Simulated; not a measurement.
# AlSiH₃ClF (singlet): relaxing a cheap start

Aim: relax a generated start of AlSiH₃ClF (singlet) and see which bonds hold.

The runs use an electronic-structure code, Gaussian basis; RKS PBE0/def2-SVP.

## 1. The system as given

7 atoms, charge 0, spin multiplicity 1.

Atoms are counted from 1 here; the program's logs count them from 0.

Bond lengths: F1–Al2 1.853 Å, Al2–Si3 2.345 Å, Al2–Cl4 2.150 Å, Si3–H5 1.506 Å, Si3–H6 1.489 Å, Si3–H7 1.441 Å. Angles: F1–Al2–Si3 119.8°, F1–Al2–Cl4 121.8°, Si3–Al2–Cl4 118.4°, Al2–Si3–H5 109.0°, Al2–Si3–H6 110.3°, Al2–Si3–H7 112.0°, H5–Si3–H6 108.1°, H5–Si3–H7 108.1°, H6–Si3–H7 109.2°.

The start is a generated structure. Sticks and bond lists go by distance. 

## 2. The run

File in.yaml:

```yaml
crystal:
  periodic: [false, false, false]
  atoms:
    - {symbol: F, position_ang: [-0.347200, -2.566700, 0.922000]}
    - {symbol: Al, position_ang: [-0.758800, -1.038600, -0.042200]}
    - {symbol: Si, position_ang: [0.654600, 0.829300, 0.076000]}
    - {symbol: Cl, position_ang: [-2.473100, -0.944300, -1.336600]}
    - {symbol: H, position_ang: [2.035100, 0.430200, -0.373600]}
    - {symbol: H, position_ang: [0.748400, 1.318200, 1.478900]}
    - {symbol: H, position_ang: [0.202300, 1.904000, -0.770300]}
basis:
  gaussian: {orbitals: def2-SVP}
hamiltonian: {xc: pbe0}
relax: {f_tol: 0.01, max_steps: 150}
```

Started as:

```sh
> dft run in.yaml --threads 1 --pin off --events-out ev --progress --plain --max-ram 24576MiB --backend cuda --devices 0, --max-vram 18GiB
```

Output, shortened:

```text
Functional definition: PBE0
  name "PBE0"
  cite "Adamo & Barone, J. Chem. Phys. 110, 6158 (1999) doi:10.1063/1.478522"
  cite "Perdew, Burke & Ernzerhof, Phys. Rev. Lett. 77, 3865 (1996) doi:10.1103/PhysRevLett.77.3865"
  parent pbe
[...]
818 factors; integrals over basis functions are off by at most 3.1e-4 eV
[...]
mean field -29742.34574291 eV, -1093.0110459660 hartree, gradient 2.3e-5 eV, S^2 0.000000; 0 other end points of the search recorded, 0 dependent functions left out
[...]
reference -29742.34577113 eV, -1093.0110470030 hartree; 28, 28 occupied and 55, 55 virtual orbitals, 818 factors
relax step   1: F+E_penalty+E_count = -29742.34574291 eV  Δ(F+E_penalty+E_count) = +0.000e0 eV  max|allowed force component| = 3.318e0 eV/Å  Δτ_max = 0.0000 Å  (25 SCF iters, accepted)
[...]
relax step   5: F+E_penalty+E_count = -29742.87408049 eV  Δ(F+E_penalty+E_count) = -1.313e-3 eV  max|allowed force component| = 2.351e-2 eV/Å  Δτ_max = 0.0151 Å  (28 SCF iters, accepted)
[...]
relax step   6: F+E_penalty+E_count = -29742.87415444 eV  Δ(F+E_penalty+E_count) = -7.395e-5 eV  max|allowed force component| = 7.822e-3 eV/Å  Δτ_max = 0.0031 Å  (22 SCF iters, accepted)
818 factors; integrals over basis functions are off by at most 3.5e-4 eV
[...]
mean field -29742.87415444 eV, -1093.0304647315 hartree, gradient 1.3e-5 eV, S^2 0.000000; 1 other end points of the search recorded, 0 dependent functions left out
[...]
reference -29742.87418317 eV, -1093.0304657873 hartree; 28, 28 occupied and 55, 55 virtual orbitals, 818 factors
Total energy: -29742.87418317 eV, -1093.0304657873 hartree
Atom 0 at    -0.456559    -2.445107     0.808566 Å, force    -0.003721     0.001893    -0.000956 eV/Å
Atom 1 at    -0.782137    -1.068382    -0.066598 Å, force     0.005535     0.000806     0.001211 eV/Å
Atom 2 at     0.708120     0.845139     0.089949 Å, force    -0.002064     0.001370    -0.007822 eV/Å
Atom 3 at    -2.502013    -1.132200    -1.262814 Å, force    -0.002042    -0.001507     0.001079 eV/Å
Atom 4 at     2.082362     0.448684    -0.348862 Å, force     0.002370     0.001851     0.001308 eV/Å
Atom 5 at     0.785321     1.318195     1.506986 Å, force    -0.000956    -0.001472     0.001652 eV/Å
Atom 6 at     0.226205     1.965770    -0.773026 Å, force     0.000878    -0.002941     0.003528 eV/Å
Dipole moment:     0.180436     0.300256    -0.009374 e Å
```

Wall time 11 s (1 × NVIDIA H100 80GB HBM3 with 1 thread of AMD EPYC 7R13 (Zen 3), shared host); peak host memory 0.79 GiB.

Relaxation path:

```tsv
step	energy from step 1 (eV)	largest force component (eV/Å)
1	0.0000	3.3176
2	-0.4117	1.9573
3	-0.5043	0.5536
4	-0.5270	0.0730
5	-0.5283	0.0235
6	-0.5284	0.0078
```

Close pairs (by a distance rule), those that changed most:

```tsv
bond	before (Å)	after (Å)	change (Å)
F1–Al2	1.853	1.664	-0.190
Al2–Si3	2.345	2.430	+0.085
Al2–Cl4	2.150	2.096	-0.054
Si3–H7	1.441	1.494	+0.053
Si3–H5	1.506	1.496	-0.010
Si3–H6	1.489	1.496	+0.007
```

Mulliken charges at the end point, from the report:

```tsv
atom	value (e)
F1	-0.39
Al2	0.83
Si3	-0.06
Cl4	-0.28
H5	-0.03
H6	-0.03
H7	-0.03
```

At the end: Bond lengths: F1–Al2 1.664 Å, Al2–Si3 2.430 Å, Al2–Cl4 2.096 Å, Si3–H5 1.496 Å, Si3–H6 1.496 Å, Si3–H7 1.494 Å. Angles: F1–Al2–Si3 119.8°, F1–Al2–Cl4 115.8°, Si3–Al2–Cl4 124.3°, Al2–Si3–H5 109.6°, Al2–Si3–H6 110.0°, Al2–Si3–H7 110.8°, H5–Si3–H6 108.3°, H5–Si3–H7 109.0°, H6–Si3–H7 109.1°.

## 3. Outcome

```
                  quantity           value
                     steps               6
             energy gained        0.528 eV
shift from the start (rms)         0.117 Å
              total energy  -29742.8742 eV
             dipole moment          1.68 D
```

**Reading.** The bonds of the start are those of the end. F1–Al2 went from 1.853 to 1.664 Å. No vibrations were run, so this is a stationary point, not a proven minimum, and this spin need not be the ground state's.
